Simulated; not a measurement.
# ScBi: equation of state

How stiff is ScBi, and at what volume does the pressure vanish? The cell is scaled evenly, atoms carried along, and solved with LAPW, PAW and all-electron datasets made for the crystal.

Program: an electronic-structure code. Level of theory: DFT r²SCAN, scalar-relativistic. These are calculated values, not measurements.

## Step 1: The system as given

The structure is cubic, space group Fm-3m (No. 225). The conventional cell has a = 6.024 Å, b = 6.024 Å, c = 6.024 Å, α = 90.00°, β = 90.00°, γ = 90.00°. Sc (site symmetry m-3m) is surrounded by 6 Bi at 3.01 Å. Around Bi (site symmetry m-3m) lie 6 Sc at 3.01 Å.

Coordinates:

```
CELL_PARAMETERS angstrom
0.00000 3.01210 3.01210
3.01210 0.00000 3.01210
3.01210 3.01210 0.00000
ATOMIC_POSITIONS crystal
Sc 0.50000 0.50000 0.50000
Bi 0.00000 0.00000 0.00000
```

The cell is one relaxed in the Materials Project, used as it stands.

Atoms are numbered in the order of the input: Sc1, Bi2.

## Step 2: Volume × 0.96, LAPW

The input, input.yaml:

```yaml
crystal:
  lattice:
    - [0.0, 2.9713883097, 2.9713883097]
    - [2.9713883097, 0.0, 2.9713883097]
    - [2.9713883097, 2.9713883097, 0.0]
  atoms:
    - { symbol: Sc, position: [0.5, 0.5, 0.5] }
    - { symbol: Bi, position: [0.0, 0.0, 0.0] }
kpoints:
  mp_grid: { grid: [10, 10, 10] }
scf:
  occupations: { method: fermi_dirac, width: 0.08 }
hamiltonian:
  xc: r2scan
  pseudopotentials: { kind: all_electron, lapw: { basis_error: 0.0005 } }
output:
  forces: true
  stress: true
  eigenvalues: true
```

What it wrote (excerpt; [...] marks lines left out):

```text
LAPW: plane waves up to 7.742 Å⁻¹, error target 5.0e-4 eV per atom; small_component_spin mean_spin; Sc in spheres of 1.433 Å, 11 of its electrons in bands, Dirac shells []; Bi in spheres of 1.539 Å, 37 of its electrons in bands, Dirac shells []
[...]
Pseudopotentials: kind: all_electron
Pseudopotential: Sc, LAPW, valence charge 11, Koelling and Harmon's equation, gaussian nucleus
Pseudopotential: Bi, LAPW, valence charge 37, Koelling and Harmon's equation, gaussian nucleus
Functional definition: r2SCAN
[...]
Crystal: 2 atoms, lattice volume = 52.470 Å³
Basis set: ecut = 228.39183650415436 eV, 411 PW (Γ), exchange–correlation at level 3
Bands: 29, of which v1, the nominal top of the filled ones, is band 24 counted from 1 (23 counted from 0)
Symmetry: 48 space group operations
Space group: Fm-3m (ITA 225), of the structure as read, at distance tolerance 3.7e-5 Å
k-points: 47 of 1000
[...]
SCF iter   1: F=—  HF=-606578.704330 eV  |F-HF|=—  |Δ(HF+E_count)|=         —  Δρ=2.07e-2  dr2=4.29e-1  dr2_τ=8.42e-1  ethr=8.93e-4  ⟨swp⟩=2.1  Hψ=8519  notcnv=0
[...]
the basis was enlarged: its passes take 1.3 MiB over the memory plan, 1 of 1 planned eigensolver slots
[...]
SCF iter  11: F=-606578.798028 eV  HF=-606578.798028 eV  |F-HF|=1.28e-9  |Δ(HF+E_count)|=   7.33e-9  Δρ=1.80e-6  dr2=2.39e-9  dr2_τ=4.55e-9  ethr=1.69e-10  ⟨swp⟩=2.0  Hψ=4010  notcnv=0
[...]
SCF converged after 11 iterations
Free energy (F): -606578.798028 eV
[...]
E sigma→0 (E₀):  -606578.794313 eV
Entropy (-TS):   -0.007430 eV (-3.715 meV/atom)
Fermi energy:    14.071792 eV
[...]
--- Forces (eV/Å), atoms counted from 1 ---
  atom   1  Sc    -0.00000000    -0.00000000     0.00000000
  atom   2  Bi    -0.00000000     0.00000000     0.00000000
[...]
--- Stress (GPa, compression-positive) ---
        2.291890       0.000000       0.000000
        0.000000       2.291890       0.000000
        0.000000       0.000000       2.291890
  P = ⅓ Tr σ = 2.2919 GPa (22.919 kbar)
--- Band table (eV; the first three rows and the last of 47) ---
[...]
```

Wall time 19 s (1 thread, shared host).

Read from it: pressure 2.29 GPa; no gap.

## Step 3: Volume × 0.96, PAW

input.yaml, as its differences from that of step 2:

```diff
@@ -14,3 +14,3 @@
   xc: r2scan
-  pseudopotentials: { kind: all_electron, lapw: { basis_error: 0.0005 } }
+  pseudopotentials: { kind: paw }
 output:
@@ -19 +19,2 @@
   eigenvalues: true
+  efg: { contact_densities: true }
```

What it wrote (excerpt; [...] marks lines left out):

```text
Bi: output.efg is read without spin–orbit coupling, which moves field gradients at and beside such atoms by some per cent and up to a factor of two; PAW files take it under magnetization.noncollinear and magnetization.spin_orbit
[...]
Pseudopotentials: kind: paw
Pseudopotential: Sc, paw, valence charge 11, recommended cutoff 500 eV (meta_gga)
Pseudopotential: Bi, paw, valence charge 15, recommended cutoff 500 eV (meta_gga)
[... 1 set-up line as earlier in the session ...]
[...]
Crystal: 2 atoms, lattice volume = 52.470 Å³
Basis set: ecut = 500 eV, 1363 PW (Γ), exchange–correlation on 128×128×128 points (64 copies of the dense FFT grid, shifted against one another)
Bands: 17, of which v1, the nominal top of the filled ones, is band 13 counted from 1 (12 counted from 0)
[... 2 set-up lines as earlier in the session ...]
[...]
  atom   1  Sc     0.00000000    -0.00000000    -0.00000000
  atom   2  Bi    -0.00000000     0.00000000    -0.00000000
[...]
--- Stress (GPa, compression-positive) ---
        2.296860      -0.000000      -0.000000
        0.000000       2.296860       0.000000
       -0.000000       0.000000       2.296860
  P = ⅓ Tr σ = 2.2969 GPa (22.969 kbar)
--- PAW observables at the nuclei: V_zz in 10²¹ V/m², potentials from the cell's mean, atoms counted from 1 ---
  atom   1  Sc V_zz =    +0.000000   η = 0.0000   by run symmetry: forbidden
            electrostatic potential = -2370.882535 V   contact ρ = 48498.421835 e/Å³
  atom   2  Bi V_zz =    -0.000000   η = 0.0000   by run symmetry: forbidden
            electrostatic potential = -17832.287072 V   contact ρ = 17898316.846634 e/Å³
--- Band table (eV; the first three rows and the last of 47) ---
  k-point 0: bands = ["-40.9696", "-18.6046", "-18.6046", "-18.6046", "-11.5466", "-11.5466", "-11.4795", "-11.4795", "-11.4795", "-0.9934", "12.2528", "12.2528", "12.2528", "12.5281", "12.5281", "12.5970", "12.5970"]
[...]
```

Wall time 7.9 s (1 thread, shared host).

Read from it: pressure 2.30 GPa; no gap.

## Step 4: Volume × 0.96, crystal datasets

input.yaml, as its differences from that of step 3:

```diff
@@ -14,3 +14,3 @@
   xc: r2scan
-  pseudopotentials: { kind: paw }
+  pseudopotentials: { kind: all_electron, datasets: crystal }
 output:
```

What it wrote (excerpt; [...] marks lines left out):

```text
[...]
Bi: output.efg is read without spin–orbit coupling, which moves field gradients at and beside such atoms by some per cent and up to a factor of two; PAW files take it under magnetization.noncollinear and magnetization.spin_orbit
[...]
[... 1 set-up line as earlier in the session ...]
Pseudopotential: Sc, paw, valence charge 11, recommended cutoff 260 eV (normal), Koelling and Harmon's equation, gaussian nucleus
Pseudopotential: Bi, paw, valence charge 15, recommended cutoff 260 eV (normal), Koelling and Harmon's equation, gaussian nucleus
[... 1 set-up line as earlier in the session ...]
[...]
Crystal: 2 atoms, lattice volume = 52.470 Å³
Basis set: ecut = 260 eV, 531 PW (Γ), exchange–correlation on 90×90×90 points (27 copies of the dense FFT grid, shifted against one another)
Bands: 17, of which v1, the nominal top of the filled ones, is band 13 counted from 1 (12 counted from 0)
[...]
--- Forces (eV/Å), atoms counted from 1 ---
  atom   1  Sc     0.00000000    -0.00000000    -0.00000000
  atom   2  Bi    -0.00000000     0.00000000    -0.00000000
[...]
--- Stress (GPa, compression-positive) ---
        2.297367      -0.000000      -0.000000
        0.000000       2.297367       0.000000
       -0.000000      -0.000000       2.297367
  P = ⅓ Tr σ = 2.2974 GPa (22.974 kbar)
--- PAW observables at the nuclei: V_zz in 10²¹ V/m², potentials from the cell's mean, atoms counted from 1 ---
  atom   1  Sc V_zz =    -0.000000   η = 0.0000   by run symmetry: forbidden
            electrostatic potential = -2371.642055 V   contact ρ = 48524.140475 e/Å³
  atom   2  Bi V_zz =    -0.000000   η = 0.0000   by run symmetry: forbidden
            electrostatic potential = -17831.741229 V   contact ρ = 17854686.101659 e/Å³
--- Band table (eV; the first three rows and the last of 47) ---
  k-point 0: bands = ["-38.3899", "-16.0240", "-16.0240", "-16.0240", "-8.9210", "-8.9210", "-8.8542", "-8.8542", "-8.8542", "1.5918", "14.8426", "14.8426", "14.8426", "15.1186", "15.1186"]
[...]
```

Wall time 13 s (1 thread, shared host).

Result: pressure 2.30 GPa; no gap.

## Step 5: Volume × 0.98, LAPW

The input, input.yaml:

```yaml
crystal:
  lattice:
    - [0.0, 2.9918812904, 2.9918812904]
    - [2.9918812904, 0.0, 2.9918812904]
    - [2.9918812904, 2.9918812904, 0.0]
  atoms:
    - { symbol: Sc, position: [0.5, 0.5, 0.5] }
    - { symbol: Bi, position: [0.0, 0.0, 0.0] }
kpoints:
  mp_grid: { grid: [10, 10, 10] }
scf:
  occupations: { method: fermi_dirac, width: 0.08 }
hamiltonian:
  xc: r2scan
  pseudopotentials: { kind: all_electron, lapw: { basis_error: 0.0005 } }
output:
  forces: true
  stress: true
  eigenvalues: true
```

What it wrote (excerpt; [...] marks lines left out):

```text
LAPW: plane waves up to 7.681 Å⁻¹, error target 5.0e-4 eV per atom; small_component_spin mean_spin; Sc in spheres of 1.443 Å, 11 of its electrons in bands, Dirac shells []; Bi in spheres of 1.548 Å, 37 of its electrons in bands, Dirac shells []
[...]
[... 4 set-up lines as earlier in the session ...]
[...]
Crystal: 2 atoms, lattice volume = 53.563 Å³
Basis set: ecut = 224.7781941221353 eV, 411 PW (Γ), exchange–correlation at level 3
Bands: 29, of which v1, the nominal top of the filled ones, is band 24 counted from 1 (23 counted from 0)
[... 1 set-up line as earlier in the session ...]
Space group: Fm-3m (ITA 225), of the structure as read, at distance tolerance 3.8e-5 Å
k-points: 47 of 1000
[...]
the basis was enlarged: its passes take 1.7 MiB over the memory plan, 1 of 1 planned eigensolver slots
[...]
SCF iter  11: F=-606578.808697 eV  HF=-606578.808697 eV  |F-HF|=1.28e-9  |Δ(HF+E_count)|=   2.56e-9  Δρ=1.82e-6  dr2=2.50e-9  dr2_τ=5.04e-9  ethr=1.77e-10  ⟨swp⟩=2.0  Hψ=4010  notcnv=0
[...]
SCF converged after 11 iterations
Free energy (F): -606578.808697 eV
[...]
E sigma→0 (E₀):  -606578.804962 eV
Entropy (-TS):   -0.007469 eV (-3.735 meV/atom)
Fermi energy:    13.724358 eV
[...]
--- Forces (eV/Å), atoms counted from 1 ---
  atom   1  Sc    -0.00000000     0.00000000    -0.00000000
  atom   2  Bi     0.00000000     0.00000000    -0.00000000
[...]
--- Stress (GPa, compression-positive) ---
        0.857406      -0.000000      -0.000000
       -0.000000       0.857406       0.000000
       -0.000000       0.000000       0.857406
  P = ⅓ Tr σ = 0.8574 GPa (8.574 kbar)
--- Band table (eV; the first three rows and the last of 47) ---
[...]
```

Wall time 19 s (1 thread, shared host).

Result: pressure 0.86 GPa; no gap.

## Step 6: Volume × 0.98, PAW

input.yaml, as its differences from that of step 5:

```diff
@@ -14,3 +14,3 @@
   xc: r2scan
-  pseudopotentials: { kind: all_electron, lapw: { basis_error: 0.0005 } }
+  pseudopotentials: { kind: paw }
 output:
@@ -19 +19,2 @@
   eigenvalues: true
+  efg: { contact_densities: true }
```

What it wrote (excerpt; [...] marks lines left out):

```text
Bi: output.efg is read without spin–orbit coupling, which moves field gradients at and beside such atoms by some per cent and up to a factor of two; PAW files take it under magnetization.noncollinear and magnetization.spin_orbit
[...]
[... 4 set-up lines as earlier in the session ...]
[...]
Crystal: 2 atoms, lattice volume = 53.563 Å³
Basis set: ecut = 500 eV, 1363 PW (Γ), exchange–correlation on 128×128×128 points (64 copies of the dense FFT grid, shifted against one another)
Bands: 17, of which v1, the nominal top of the filled ones, is band 13 counted from 1 (12 counted from 0)
[... 2 set-up lines as earlier in the session ...]
[...]
  atom   1  Sc     0.00000000    -0.00000000    -0.00000000
  atom   2  Bi    -0.00000000    -0.00000000     0.00000000
[...]
--- Stress (GPa, compression-positive) ---
        0.862360      -0.000000       0.000000
        0.000000       0.862360       0.000000
       -0.000000       0.000000       0.862360
  P = ⅓ Tr σ = 0.8624 GPa (8.624 kbar)
--- PAW observables at the nuclei: V_zz in 10²¹ V/m², potentials from the cell's mean, atoms counted from 1 ---
  atom   1  Sc V_zz =    -0.000000   η = 0.0000   by run symmetry: forbidden
            electrostatic potential = -2370.450097 V   contact ρ = 48498.419336 e/Å³
  atom   2  Bi V_zz =    +0.000000   η = 0.0000   by run symmetry: forbidden
            electrostatic potential = -17831.946042 V   contact ρ = 17898319.106826 e/Å³
--- Band table (eV; the first three rows and the last of 47) ---
  k-point 0: bands = ["-41.3307", "-18.9600", "-18.9600", "-18.9600", "-11.8141", "-11.8141", "-11.7501", "-11.7501", "-11.7501", "-1.1907", "11.9479", "11.9479", "11.9479", "12.1970", "12.1970", "12.2468", "12.2468"]
[...]
```

Run time: 7.9 s. Hardware: 1 thread, shared host.

This run gives: pressure 0.86 GPa; no gap.

(Continued in part 2 of 2.)
